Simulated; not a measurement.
# GePH+ (quartet): correlated methods under varied settings

What do other methods and options give for GePH+ (quartet) at this geometry, and how long do they take?

Program: an electronic-structure code, Gaussian basis. Level of theory: the settings change from run to run. These are calculated values, not measurements.

17 further runs of the same task are left out: 4 that didn't finish, 13 set aside as unsound or not needed.

## Step 1: The system

The geometry is a PBE0/def2-TZVP stationary point (not a proven minimum) of the parent state, kept for this charge and spin. No spin-orbit coupling is included. The filled d shell of Ge may be among the frozen orbitals whatever the setting's name suggests; the logs give the count.

3 atoms, charge 1, spin multiplicity 4.

Atoms are counted from 1 here; the program's logs count them from 0.

Bond lengths: Ge1–P2 2.321 Å, Ge1–H3 1.598 Å. Angles: P2–Ge1–H3 92.4°.

## Step 2: CCSD(T) on ROHF/6-31G

in.yaml

```yaml
crystal:
  periodic: [false, false, false]
  atoms:
    - {symbol: Ge, position_ang: [0.000000, -0.031660, 0.685831]}
    - {symbol: P, position_ang: [0.000000, 0.023387, -1.634127]}
    - {symbol: H, position_ang: [0.000000, 1.562951, 0.790027]}
basis:
  gaussian: {orbitals: 6-31G}
total_charge: 1
magnetization: {spin_polarized: false, initial_magnetization: 3}
correlation: {method: ccsd_t, electrons: outside_noble_gas}
output: {forces: true}
```

Run with:

```bash
> dft run in.yaml --threads 1 --pin off --events-out ev --progress --plain --max-ram 2393MiB
```

Output:

```text
Functional definition: HF
  name "HF"
  cite "Fock, Z. Phys. 61, 126 (1930) doi:10.1007/BF01340294"
  parent pbe
  exchange = exact_x
  correlation = 0
422 factors; integrals over basis functions are off by at most 4.1e-4 eV
mean field evaluation 1: about -65740.8208 eV, gradient 7.8e0 eV
mean field evaluation 2: about -65740.8253 eV, gradient 7.8e0 eV
mean field evaluation 4: about -65741.5779 eV, gradient 2.1e0 eV
mean field evaluation 8: about -65741.6540 eV, gradient 3.1e-1 eV
mean field evaluation 16: about -65741.6860 eV, gradient 2.9e-5 eV
mean field evaluation 32: about -65741.6860 eV, gradient 2.7e-2 eV
mean field evaluation 64: about -65739.4132 eV, gradient 1.4e0 eV
mean field evaluation 96: about -65739.1956 eV, gradient 5.6e-1 eV
mean field evaluation 128: about -65739.0810 eV, gradient 8.4e-4 eV
mean field evaluation 160: about -65739.0783 eV, gradient 1.4e0 eV
mean field evaluation 192: about -65737.7657 eV, gradient 6.9e-2 eV
mean field evaluation 224: about -65738.0179 eV, gradient 1.3e1 eV
mean field evaluation 256: about -65738.8045 eV, gradient 5.6e0 eV
mean field evaluation 288: about -65739.2086 eV, gradient 2.3e-1 eV
mean field evaluation 320: about -65741.6648 eV, gradient 3.0e-1 eV
mean field evaluation 352: about -65739.7462 eV, gradient 5.4e0 eV
mean field evaluation 384: about -65737.8283 eV, gradient 4.9e0 eV
mean field evaluation 416: about -65741.6857 eV, gradient 6.4e-2 eV
mean field evaluation 448: about -65735.5782 eV, gradient 3.8e0 eV
mean field evaluation 480: about -65739.1399 eV, gradient 8.9e-1 eV
mean field evaluation 512: about -65737.7656 eV, gradient 7.4e-3 eV
mean field -65741.68598064 eV, -2415.9623984732 hartree, gradient 1.0e-6 eV, S^2 3.750000; 12 other end points of the search recorded, 0 dependent functions left out
mean field evaluation 544: about -65741.8738 eV, gradient 3.0e-1 eV
determinant -65741.68598064 eV, -2415.9623984732 hartree, with singles and doubles -65744.02831680 eV, -2416.0484777395 hartree
determinant -65739.33542892 eV, -2415.8760172909 hartree, with singles and doubles -65741.89410729 eV, -2415.9700469867 hartree
determinant -65739.20641818 eV, -2415.8712762337 hartree, with singles and doubles -65742.07947525 eV, -2415.9768591334 hartree
determinant -65739.16669365 eV, -2415.8698163839 hartree, with singles and doubles -65742.04605965 eV, -2415.9756311328 hartree
determinant -65739.08104626 eV, -2415.8666689004 hartree, with singles and doubles -65742.20866668 eV, -2415.9816068311 hartree
19 core orbitals not correlated: weight in the atoms' cores, before any rotation towards them, 0.998 or more for the frozen orbitals, at most 0.001 for the correlated occupied ones
reference -65741.68598064 eV, -2415.9623984732 hartree; 6, 3 occupied and 19, 22 virtual orbitals, 422 factors
second order -1.57234178 eV of doubles, -0.07887073 eV of singles
cycle   1  -2.34289964 eV  change   -7.6e-2 eV  update   1.3e-2
cycle   2  -2.34785454 eV  change   -5.0e-3 eV  update   4.1e-3
cycle   3  -2.34964989 eV  change   -1.8e-3 eV  update   1.9e-3
cycle   4  -2.35034909 eV  change   -7.0e-4 eV  update   1.1e-3
cycle   5  -2.35065138 eV  change   -3.0e-4 eV  update   6.5e-4
cycle   6  -2.35089172 eV  change   -2.4e-4 eV  update   2.4e-4
cycle   7  -2.35104254 eV  change   -1.5e-4 eV  update   1.1e-4
cycle   8  -2.35115929 eV  change   -1.2e-4 eV  update   5.3e-5
cycle   9  -2.35119883 eV  change   -4.0e-5 eV  update   2.2e-5
cycle  10  -2.35120585 eV  change   -7.0e-6 eV  update   8.0e-6
cycle  11  -2.35120634 eV  change   -5.0e-7 eV  update   3.1e-6
cycle  12  -2.35120692 eV  change   -5.8e-7 eV  update   1.4e-6
cycle  13  -2.35120735 eV  change   -4.3e-7 eV  update   6.8e-7
cycle  14  -2.35120763 eV  change   -2.8e-7 eV  update   2.9e-7
perturbative correction -0.05032069 eV, -0.0018492513 hartree
the calculation of the forces begins
Total energy: -65744.08750896 eV, -2416.0506530113 hartree
Atom 0 at     0.000000    -0.031660     0.685831 Å, force    -0.000000    -0.015483     1.882826 eV/Å
Atom 1 at     0.000000     0.023387    -1.634127 Å, force     0.000000    -0.163301    -2.208324 eV/Å
Atom 2 at     0.000000     1.562951     0.790027 Å, force     0.000000     0.178784     0.325497 eV/Å
Dipole moment:    -0.000000    -0.031031    -0.074998 e Å
```

It took 6 s on 1 thread of Arm Neoverse V2, shared host.

From the report: correlation -2.4015 eV; T1 0.052; largest double amplitude 0.09.

## Step 3: CCSD/cc-pVDZ

in.yaml: that of step 2 with these lines changed.

```diff
@@ -7,6 +7,7 @@
 basis:
-  gaussian: {orbitals: 6-31G}
+  gaussian: {orbitals: cc-pVDZ}
 total_charge: 1
 magnetization: {spin_polarized: false, initial_magnetization: 3}
-correlation: {method: ccsd_t, electrons: outside_noble_gas}
-output: {forces: true}
+hamiltonian: {xc: {name: B3LYP}}
+correlation: {method: ccsd, electrons: outside_noble_gas}
+scf: {omitted_lower_state_checks: [cluster_reference]}
```

Same command.

Output:

```text
Functional definition: B3LYP
  name "B3LYP"
  cite "Stephens, Devlin, Chabalowski & Frisch, J. Phys. Chem. 98, 11623 (1994) doi:10.1021/j100096a001"
  cite "Becke, Phys. Rev. A 38, 3098 (1988) doi:10.1103/PhysRevA.38.3098"
  cite "Lee, Yang & Parr, Phys. Rev. B 37, 785 (1988) doi:10.1103/PhysRevB.37.785"
  cite "Vosko, Wilk & Nusair, Can. J. Phys. 58, 1200 (1980) doi:10.1139/p80-159"
  parameter a0 = 0.2
  parameter ax = 0.72
  parameter ac = 0.81
  exchange = (1 - a0 - ax)*slater_x + ax*b88_x + a0*exact_x
  correlation = (1 - ac)*vwn_rpa_c + ac*lyp_c
these checks for a lower state are left out or cut short: cluster_reference
564 factors; integrals over basis functions are off by at most 1.1e-3 eV
mean field evaluation 1: about -65811.8622 eV, gradient 1.3e1 eV
mean field evaluation 2: about -65811.8892 eV, gradient 1.3e1 eV
mean field evaluation 4: about -65812.4675 eV, gradient 7.5e0 eV
mean field evaluation 8: about -65812.9045 eV, gradient 2.6e-1 eV
mean field evaluation 16: about -65812.9057 eV, gradient 1.7e-3 eV
mean field -65812.90565731 eV, -2418.5796733164 hartree, gradient 4.2e-6 eV, S^2 3.750000; 0 other end points of the search recorded, 0 dependent functions left out
19 core orbitals not correlated: weight in the atoms' cores, before any rotation towards them, 0.999 or more for the frozen orbitals, at most 0.000 for the correlated occupied ones
reference -65750.57535195 eV, -2416.2890768433 hartree; 6, 3 occupied and 25, 28 virtual orbitals, 564 factors
second order -3.96452771 eV of doubles, -0.30160980 eV of singles
cycle   1  -4.78655929 eV  change   -5.2e-1 eV  update   6.8e-2
cycle   2  -4.98151680 eV  change   -1.9e-1 eV  update   2.5e-2
cycle   3  -5.02313382 eV  change   -4.2e-2 eV  update   1.0e-2
cycle   4  -5.02644915 eV  change   -3.3e-3 eV  update   4.4e-3
cycle   5  -5.02733078 eV  change   -8.8e-4 eV  update   2.5e-3
cycle   6  -5.02749835 eV  change   -1.7e-4 eV  update   1.6e-3
cycle   7  -5.02816873 eV  change   -6.7e-4 eV  update   9.1e-4
cycle   8  -5.02837858 eV  change   -2.1e-4 eV  update   4.1e-4
cycle   9  -5.02832219 eV  change    5.6e-5 eV  update   1.6e-4
cycle  10  -5.02835883 eV  change   -3.7e-5 eV  update   7.1e-5
cycle  11  -5.02835635 eV  change    2.5e-6 eV  update   3.1e-5
cycle  12  -5.02835421 eV  change    2.1e-6 eV  update   1.3e-5
cycle  13  -5.02834674 eV  change    7.5e-6 eV  update   5.1e-6
Total energy: -65755.60369868 eV, -2416.4738651775 hartree
Checks for a lower state left out: cluster_reference
```

Wall time 2.3 s (1 thread of Arm Neoverse V2, shared host).

From the report: correlation -5.0283 eV; T1 0.029; largest double amplitude 0.07. The orbitals are Kohn-Sham ones, so correlation energy and T1 don't compare with those on Hartree-Fock orbitals.

## Step 4: BCCD on UHF/cc-pVDZ

in.yaml

```yaml
crystal:
  periodic: [false, false, false]
  atoms:
    - {symbol: Ge, position_ang: [0.000000, -0.031660, 0.685831]}
    - {symbol: P, position_ang: [0.000000, 0.023387, -1.634127]}
    - {symbol: H, position_ang: [0.000000, 1.562951, 0.790027]}
basis:
  gaussian: {orbitals: cc-pVDZ}
total_charge: 1
magnetization: {spin_polarized: true, initial_magnetization: 3}
correlation: {method: bccd, electrons: outside_noble_gas}
output: {forces: true}
```

The command is unchanged.

Output:

```text
Functional definition: HF
  name "HF"
  cite "Fock, Z. Phys. 61, 126 (1930) doi:10.1007/BF01340294"
  parent pbe
  exchange = exact_x
  correlation = 0
564 factors; integrals over basis functions are off by at most 1.1e-3 eV
mean field evaluation 1: about -65750.3648 eV, gradient 7.6e0 eV
mean field evaluation 2: about -65750.3688 eV, gradient 7.6e0 eV
mean field evaluation 4: about -65751.2276 eV, gradient 1.6e0 eV
mean field evaluation 8: about -65751.3097 eV, gradient 2.5e-2 eV
mean field evaluation 16: about -65751.2250 eV, gradient 1.6e0 eV
mean field evaluation 32: about -65750.1615 eV, gradient 8.0e0 eV
mean field evaluation 64: about -65749.2928 eV, gradient 5.4e-3 eV
mean field evaluation 96: about -65741.9993 eV, gradient 1.3e1 eV
mean field evaluation 128: about -65748.5114 eV, gradient 2.6e-1 eV
mean field evaluation 160: about -65748.8570 eV, gradient 1.7e-2 eV
mean field -65751.30975766 eV, -2416.3160657554 hartree, gradient 2.8e-6 eV, S^2 3.794917; 9 other end points of the search recorded, 0 dependent functions left out
determinant -65751.30975766 eV, -2416.3160657554 hartree, with singles and doubles -65755.84110831 eV, -2416.4825898203 hartree
determinant -65749.29284204 eV, -2416.2419454736 hartree, with singles and doubles -65753.94766123 eV, -2416.4130069237 hartree
determinant -65749.24802343 eV, -2416.2402984201 hartree, with singles and doubles -65753.71301656 eV, -2416.4043838912 hartree
determinant -65749.12703530 eV, -2416.2358521884 hartree, with singles and doubles -65753.63833163 eV, -2416.4016392706 hartree
determinant -65748.88258178 eV, -2416.2268686871 hartree, with singles and doubles -65753.69761395 eV, -2416.4038178557 hartree
determinant -65748.49796096 eV, -2416.2127341327 hartree, with singles and doubles -65752.47594798 eV, -2416.3589224592 hartree
19 core orbitals not correlated: weight in the atoms' cores, before any rotation towards them, 1.000 or more for the frozen orbitals, at most 0.000 for the correlated occupied ones
reference -65751.30975766 eV, -2416.3160657554 hartree; 6, 3 occupied and 25, 28 virtual orbitals, 564 factors
second order -3.54323177 eV of doubles, -0.00000000 eV of singles
cycle   1  -4.52443805 eV  change    6.9e-3 eV  update   8.1e-3
cycle   2  -4.52249480 eV  change    1.9e-3 eV  update   2.4e-3
cycle   3  -4.52081721 eV  change    1.7e-3 eV  update   1.7e-3
cycle   4  -4.52049605 eV  change    3.2e-4 eV  update   1.1e-3
cycle   5  -4.52083611 eV  change   -3.4e-4 eV  update   6.2e-4
cycle   6  -4.52074596 eV  change    9.0e-5 eV  update   3.5e-4
cycle   7  -4.52069146 eV  change    5.5e-5 eV  update   2.1e-4
cycle   8  -4.52062660 eV  change    6.5e-5 eV  update   1.1e-4
cycle   9  -4.52058006 eV  change    4.7e-5 eV  update   5.1e-5
cycle  10  -4.52057479 eV  change    5.3e-6 eV  update   2.0e-5
cycle  11  -4.52057702 eV  change   -2.2e-6 eV  update   8.5e-6
cycle  12  -4.52057997 eV  change   -2.9e-6 eV  update   3.6e-6
cycle  13  -4.52058004 eV  change   -7.2e-8 eV  update   1.5e-6
cycle  14  -4.52058050 eV  change   -4.6e-7 eV  update   7.2e-7
cycle  15  -4.52058039 eV  change    1.1e-7 eV  update   2.9e-7
the calculation of the forces begins
Total energy: -65755.83033805 eV, -2416.4821940206 hartree
Atom 0 at     0.000000    -0.031660     0.685831 Å, force     0.000000     0.501556     1.012133 eV/Å
Atom 1 at     0.000000     0.023387    -1.634127 Å, force    -0.000000    -0.221334    -1.362883 eV/Å
Atom 2 at     0.000000     1.562951     0.790027 Å, force    -0.000000    -0.280223     0.350750 eV/Å
Dipole moment:     0.000000    -0.016622    -0.074076 e Å
```

Run time: 6 s. Hardware: 1 thread of Arm Neoverse V2, shared host.

From the report: ⟨S²⟩ of the determinant 3.795 (pure quartet: 3.75); correlation -4.5206 eV; largest double amplitude 0.07.

## Step 5: BCCD(T)/cc-pVDZ

in.yaml: that of step 4 with these lines changed.

```diff
@@ -9,4 +9,5 @@
 total_charge: 1
-magnetization: {spin_polarized: true, initial_magnetization: 3}
-correlation: {method: bccd, electrons: outside_noble_gas}
-output: {forces: true}
+magnetization: {spin_polarized: false, initial_magnetization: 3}
+hamiltonian: {xc: {name: PBE0}}
+correlation: {method: bccd_t, electrons: valence, diis_vectors: 1}
+scf: {lower_state_search: off}
```

The command is unchanged.

Output:

```text
Functional definition: PBE0
  name "PBE0"
  cite "Adamo & Barone, J. Chem. Phys. 110, 6158 (1999) doi:10.1063/1.478522"
  cite "Perdew, Burke & Ernzerhof, Phys. Rev. Lett. 77, 3865 (1996) doi:10.1103/PhysRevLett.77.3865"
  parent pbe
  parameter a = 0.25
  parameter kappa = 0.804
  parameter beta = 0.06672455060314922
  exchange = (1 - a)*pbe_x(kappa = kappa, mu = beta*pi^2/3) + a*exact_x
  correlation = pbe_c(beta = beta)
these checks for a lower state are left out or cut short: stability, starts, cluster_reference, orbital_swaps, neighbouring_geometries, increment
564 factors; integrals over basis functions are off by at most 1.1e-3 eV
mean field evaluation 1: about -65799.5816 eV, gradient 1.2e1 eV
mean field evaluation 2: about -65799.6142 eV, gradient 1.2e1 eV
mean field evaluation 4: about -65800.2199 eV, gradient 5.8e0 eV
mean field evaluation 8: about -65800.4766 eV, gradient 2.0e-1 eV
mean field evaluation 16: about -65800.4776 eV, gradient 1.5e-3 eV
mean field -65800.47758085 eV, -2418.1229499306 hartree, gradient 5.2e-6 eV, S^2 3.750000; 0 other end points of the search recorded, 0 dependent functions left out
14 core orbitals not correlated: weight in the atoms' cores, before any rotation towards them, 1.000 or more for the frozen orbitals, at most 0.000 for the correlated occupied ones
reference -65750.68637047 eV, -2416.2931566987 hartree; 11, 8 occupied and 25, 28 virtual orbitals, 564 factors
second order -4.48356503 eV of doubles, -0.37169819 eV of singles
cycle   1  -5.30374512 eV  change   -4.5e-1 eV  update   7.0e-2
cycle   2  -5.50602236 eV  change   -2.0e-1 eV  update   2.5e-2
cycle   3  -5.53213168 eV  change   -2.6e-2 eV  update   1.2e-2
cycle   4  -5.54903537 eV  change   -1.7e-2 eV  update   6.4e-3
cycle   5  -5.55021448 eV  change   -1.2e-3 eV  update   4.8e-3
cycle   6  -5.55387450 eV  change   -3.7e-3 eV  update   3.6e-3
cycle   7  -5.55452107 eV  change   -6.5e-4 eV  update   2.9e-3
cycle   8  -5.55551443 eV  change   -9.9e-4 eV  update   2.0e-3
cycle   9  -5.55537926 eV  change    1.4e-4 eV  update   1.6e-3
cycle  10  -5.55563991 eV  change   -2.6e-4 eV  update   1.2e-3
cycle  11  -5.55563862 eV  change    1.3e-6 eV  update   1.0e-3
cycle  12  -5.55581809 eV  change   -1.8e-4 eV  update   7.4e-4
cycle  13  -5.55583061 eV  change   -1.3e-5 eV  update   5.9e-4
cycle  14  -5.55592316 eV  change   -9.3e-5 eV  update   4.2e-4
cycle  15  -5.55592651 eV  change   -3.3e-6 eV  update   3.5e-4
cycle  16  -5.55597587 eV  change   -4.9e-5 eV  update   2.6e-4
cycle  17  -5.55598341 eV  change   -7.5e-6 eV  update   2.2e-4
cycle  18  -5.55601562 eV  change   -3.2e-5 eV  update   1.6e-4
cycle  19  -5.55601723 eV  change   -1.6e-6 eV  update   1.2e-4
cycle  20  -5.55603332 eV  change   -1.6e-5 eV  update   9.0e-5
cycle  21  -5.55603455 eV  change   -1.2e-6 eV  update   7.5e-5
cycle  22  -5.55604484 eV  change   -1.0e-5 eV  update   5.6e-5
cycle  23  -5.55604638 eV  change   -1.5e-6 eV  update   4.6e-5
cycle  24  -5.55605278 eV  change   -6.4e-6 eV  update   3.2e-5
cycle  25  -5.55605305 eV  change   -2.6e-7 eV  update   2.6e-5
cycle  26  -5.55605627 eV  change   -3.2e-6 eV  update   1.9e-5
perturbative correction -0.18872632 eV, -0.0069355642 hartree
Total energy: -65756.43115306 eV, -2416.5042735649 hartree
Checks for a lower state left out: stability, starts, cluster_reference, orbital_swaps, neighbouring_geometries, increment
```

It took 3.1 s on 1 thread of Arm Neoverse V2, shared host.

From the report: correlation -5.7448 eV; largest double amplitude 0.06.

## Step 6: BCCD on ROHF/cc-pVDZ

in.yaml

```yaml
crystal:
  periodic: [false, false, false]
  atoms:
    - {symbol: Ge, position_ang: [0.000000, -0.031660, 0.685831]}
    - {symbol: P, position_ang: [0.000000, 0.023387, -1.634127]}
    - {symbol: H, position_ang: [0.000000, 1.562951, 0.790027]}
basis:
  gaussian: {orbitals: cc-pVDZ, fitting: {mean_field: def2-universal-jkfit}}
total_charge: 1
magnetization: {spin_polarized: false, initial_magnetization: 3}
correlation: {method: bccd, electrons: outside_noble_gas}
accuracy: high
```

Same command.

Output:

```text
Functional definition: HF
  name "HF"
  cite "Fock, Z. Phys. 61, 126 (1930) doi:10.1007/BF01340294"
  parent pbe
  exchange = exact_x
  correlation = 0
412 factors; integrals over basis functions are off by at most 4.2e-1 eV
mean field evaluation 1: about -65750.3100 eV, gradient 8.0e0 eV
mean field evaluation 2: about -65750.9041 eV, gradient 3.5e0 eV
mean field evaluation 4: about -65751.0671 eV, gradient 4.2e-1 eV
mean field evaluation 8: about -65751.0782 eV, gradient 3.8e-6 eV
mean field evaluation 16: about -65751.0740 eV, gradient 1.0e-1 eV
mean field evaluation 32: about -65746.4394 eV, gradient 1.5e1 eV
mean field evaluation 64: about -65749.6953 eV, gradient 7.4e0 eV
mean field evaluation 96: about -65748.6141 eV, gradient 3.8e-1 eV
mean field evaluation 128: about -65748.5745 eV, gradient 6.7e-2 eV
mean field evaluation 160: about -65747.2537 eV, gradient 8.3e-2 eV
mean field evaluation 192: about -65748.5174 eV, gradient 8.9e-2 eV
mean field evaluation 224: about -65748.5769 eV, gradient 1.9e-1 eV
mean field -65751.07816494 eV, -2416.3075548800 hartree, gradient 1.8e-8 eV, S^2 3.750000; 9 other end points of the search recorded, 0 dependent functions left out
mean field evaluation 256: about -65751.0849 eV, gradient 1.4e0 eV
determinant -65751.07816494 eV, -2416.3075548800 hartree, with singles and doubles -65755.83061462 eV, -2416.4822041845 hartree
determinant -65748.77996198 eV, -2416.2230974789 hartree, with singles and doubles -65753.60032160 eV, -2416.4002424276 hartree
determinant -65748.51791000 eV, -2416.2134672462 hartree, with singles and doubles -65753.72472559 eV, -2416.4048141899 hartree
19 core orbitals not correlated: weight in the atoms' cores, before any rotation towards them, 1.000 or more for the frozen orbitals, at most 0.000 for the correlated occupied ones
reference -65751.07816494 eV, -2416.3075548800 hartree; 6, 3 occupied and 25, 28 virtual orbitals, 412 factors
second order -3.70249285 eV of doubles, -0.10879276 eV of singles
cycle   1  -4.75311373 eV  change   -6.6e-4 eV  update   7.4e-3
cycle   2  -4.75009904 eV  change    3.0e-3 eV  update   3.6e-3
cycle   3  -4.74734399 eV  change    2.8e-3 eV  update   2.7e-3
cycle   4  -4.74688925 eV  change    4.5e-4 eV  update   1.7e-3
cycle   5  -4.74697491 eV  change   -8.6e-5 eV  update   9.5e-4
cycle   6  -4.74681979 eV  change    1.6e-4 eV  update   4.6e-4
cycle   7  -4.74685841 eV  change   -3.9e-5 eV  update   2.3e-4
cycle   8  -4.74683309 eV  change    2.5e-5 eV  update   1.0e-4
cycle   9  -4.74680739 eV  change    2.6e-5 eV  update   4.7e-5
cycle  10  -4.74679960 eV  change    7.8e-6 eV  update   2.1e-5
cycle  11  -4.74680117 eV  change   -1.6e-6 eV  update   9.4e-6
cycle  12  -4.74680267 eV  change   -1.5e-6 eV  update   3.4e-6
cycle  13  -4.74680227 eV  change    4.0e-7 eV  update   1.1e-6
cycle  14  -4.74680236 eV  change   -8.4e-8 eV  update   4.7e-7
cycle  15  -4.74680234 eV  change    1.7e-8 eV  update   1.9e-7
cycle  16  -4.74680235 eV  change   -1.0e-8 eV  update   1.0e-7
cycle  17  -4.74680238 eV  change   -2.8e-8 eV  update   4.6e-8
cycle  18  -4.74680241 eV  change   -2.8e-8 eV  update   2.8e-8
cycle  19  -4.74680240 eV  change   7.7e-10 eV  update   6.5e-8
cycle  20  -4.74680239 eV  change    1.0e-8 eV  update   2.4e-8
cycle  21  -4.74680239 eV  change    3.6e-9 eV  update   8.9e-9
cycle  22  -4.74680239 eV  change    2.6e-9 eV  update   4.4e-9
cycle  23  -4.74680239 eV  change   4.4e-10 eV  update   2.0e-9
cycle  24  -4.74680239 eV  change  -1.2e-10 eV  update  8.1e-10
Total energy: -65755.82496733 eV, -2416.4819966503 hartree
```

Run time: 8.5 s. Hardware: 1 thread of Arm Neoverse V2, shared host.

From the report: correlation -4.7468 eV; largest double amplitude 0.07.

## Step 7: The runs in one table

Where basis and cores are those of an earlier UCCSDT(Q)/cc-pVDZ run (-65756.0368 eV), and the state is the same kind, the miss against it is given.

| level | correlated | functions | energy (eV) | from UCCSDT(Q) (meV) | time |
| --- | --- | --- | --- | --- | --- |
| CCSD(T) on ROHF/6-31G | outside noble gas | 44 | -65744.0875 |  | 6 s |
| CCSD/cc-pVDZ (on B3LYP orbitals) | outside noble gas | 50 | -65755.6037 | 433.1 | 2.3 s |
| BCCD on UHF/cc-pVDZ | outside noble gas | 50 | -65755.8303 | 206.5 | 6 s |
| BCCD(T)/cc-pVDZ (on PBE0 orbitals) | valence | 50 | -65756.4312 |  | 3.1 s |
| BCCD on ROHF/cc-pVDZ | outside noble gas | 50 | -65755.8250 | 211.9 | 8.5 s |

## Step 8: What came out

| quantity | value |
| --- | --- |
| runs | 5 |
| quickest | CCSD/cc-pVDZ (on B3LYP orbitals), 2.3 s |
| slowest | BCCD on ROHF/cc-pVDZ, 8.5 s |

What this shows: Total energies in different bases, with other cores or another treatment of relativity can't be set against each other. BCCD on ROHF/cc-pVDZ took 4 times as long as CCSD/cc-pVDZ (on B3LYP orbitals); the jobs differ in more than the method. Among the correlated runs with a miss given, it spans +206 to +433 meV. Cores frozen from Kohn-Sham orbitals shift the total energy.
